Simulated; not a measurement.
Set up this calculation, as the native input.

```
Task                : elastic constants
Functional          : LDA
Potentials or basis : built-in PAW
Cutoff              : 420 eV (not typed: the program's choice for these potentials)
k mesh              : 8 × 8 × 5
Occupations         : fermi-dirac, width 0.05 eV
Spin                : no spin polarisation
Atoms under strain  : clamped
```

RuW:

```xyz
2
Lattice="2.7668 0.0000 0.0000 -1.3834 2.3961 0.0000 0.0000 0.0000 4.4622" Properties=species:S:1:pos:R:3 pbc="T T T"
W     1.3834    0.7987    0.0000
Ru    0.0000    0.0000    2.2311
```

The cell comes from a database or a generator and needn't be the stable form of this composition.

The input as run:

input.yaml

```yaml
crystal:
  lattice:
    - [2.7668085886, 0.0, 0.0]
    - [-1.3834042943, 2.3961265251, 0.0]
    - [0.0, 0.0, 4.46223994]
  atoms:
    - { symbol: W, position: [0.6666666667, 0.3333333333, 0.0] }
    - { symbol: Ru, position: [0.0, 0.0, 0.5] }
hamiltonian:
  xc: lda
  pseudopotentials: { kind: paw }
kpoints:
  mp_grid: { grid: [8, 8, 5] }
scf:
  occupations: { method: fermi_dirac, width: 0.05 }
output:
  forces: true
  stress: true
elastic:
  mode: clamped_ion
  stencil: two_point
```

Potentials or basis: built-in PAW.

The run is started by

```console
$ dft run input.yaml --threads 2 --pin off --max-ram 5632MiB --backend cpu --events-out ev --progress --plain --runs-dir out
```

It gave:

| Quantity | Value |
| --- | --- |
| Pressure | -11.9 GPa |
| Band gap on the k mesh | none (metal or under the smearing width) |
| Voigt bulk modulus | 287 GPa |

Caveat: the cell is more than 3 GPa from zero pressure, which shifts response properties; elastic constants of metals need much finer meshes, so these are rough; the PAW data sets come from PBE, with cores solved anew for the run's functional, which leaves a small shift of forces and pressure.

Run time: 21 s on 2 threads of Intel(R) Xeon(R) Processor @ 2.50GHz (Skylake/Cascade Lake) (shared host), peak memory 0.4 GiB.
